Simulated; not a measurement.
# Nb⁴⁺ in [Kr] 4d1: an all-electron calculation

What are the levels of the niobium ion Nb4+, how large are its shells, and how does its energy divide?

Method: scalar-relativistic Kohn-Sham, TASK exchange with Perdew-Wang LDA correlation, spin-polarised, spherical densities, finite nucleus; open shells are filled with parallel spins first. Code: a radial shooting solver on a logarithmic mesh, Libxc functionals.

### 1 The atom as given

```
element            : niobium (Z = 41)
charge             : +4
electrons          : 37
configuration      : [Kr] 4d1
nuclear rms radius : 4.324 fm
```

The outer shells:

Nb⁴⁺
```
[Kr] core
4d [↑ ][  ][  ][  ][  ]
```

### 2 The calculation

Input:

```text
Z 41
configuration [Kr] 4d1
relativity scalar-relativistic
functional task,pw
spin polarised
nucleus finite rms 4.324 fm
c 137.035999084
```

What does the calculation give?

**Answer**, as computed:

| quantity | value |
| --- | --- |
| total energy | -3816.22128 hartree |
| exchange-correlation share of it | 3.06 % |
| −T/E | 1.0295 |
| highest occupied level | 4d up, -43.061 eV |
| most extended occupied level | 4d up, <r> = 1.56 bohr |
| radius at density 0.001 e/bohr³ | 2.95 bohr |
| maxima of the radial density | 3 |
| ionisation energy, NIST | 50.573 (exp.) eV |

What this shows: The radial density shows 3 maxima for 4 occupied principal shells; where shells overlap, one shows as a shoulder or not at all. Relativity lifts −T/E to 1.029. Minus the highest eigenvalue, 43.061 eV, is 85 % of the tabulated ionisation energy (50.573 eV); the potential of a semilocal functional falls off too fast, so its top eigenvalue is too shallow. Open shells are spherical and high-spin; term and fine-structure splittings are not resolved.

**Sources of the measured values.**

From NIST: ionisation energy of Nb⁴⁺ 50.5728 eV.

Timing: the run behind this took 0.25 s of wall time on one thread (processor not recorded).
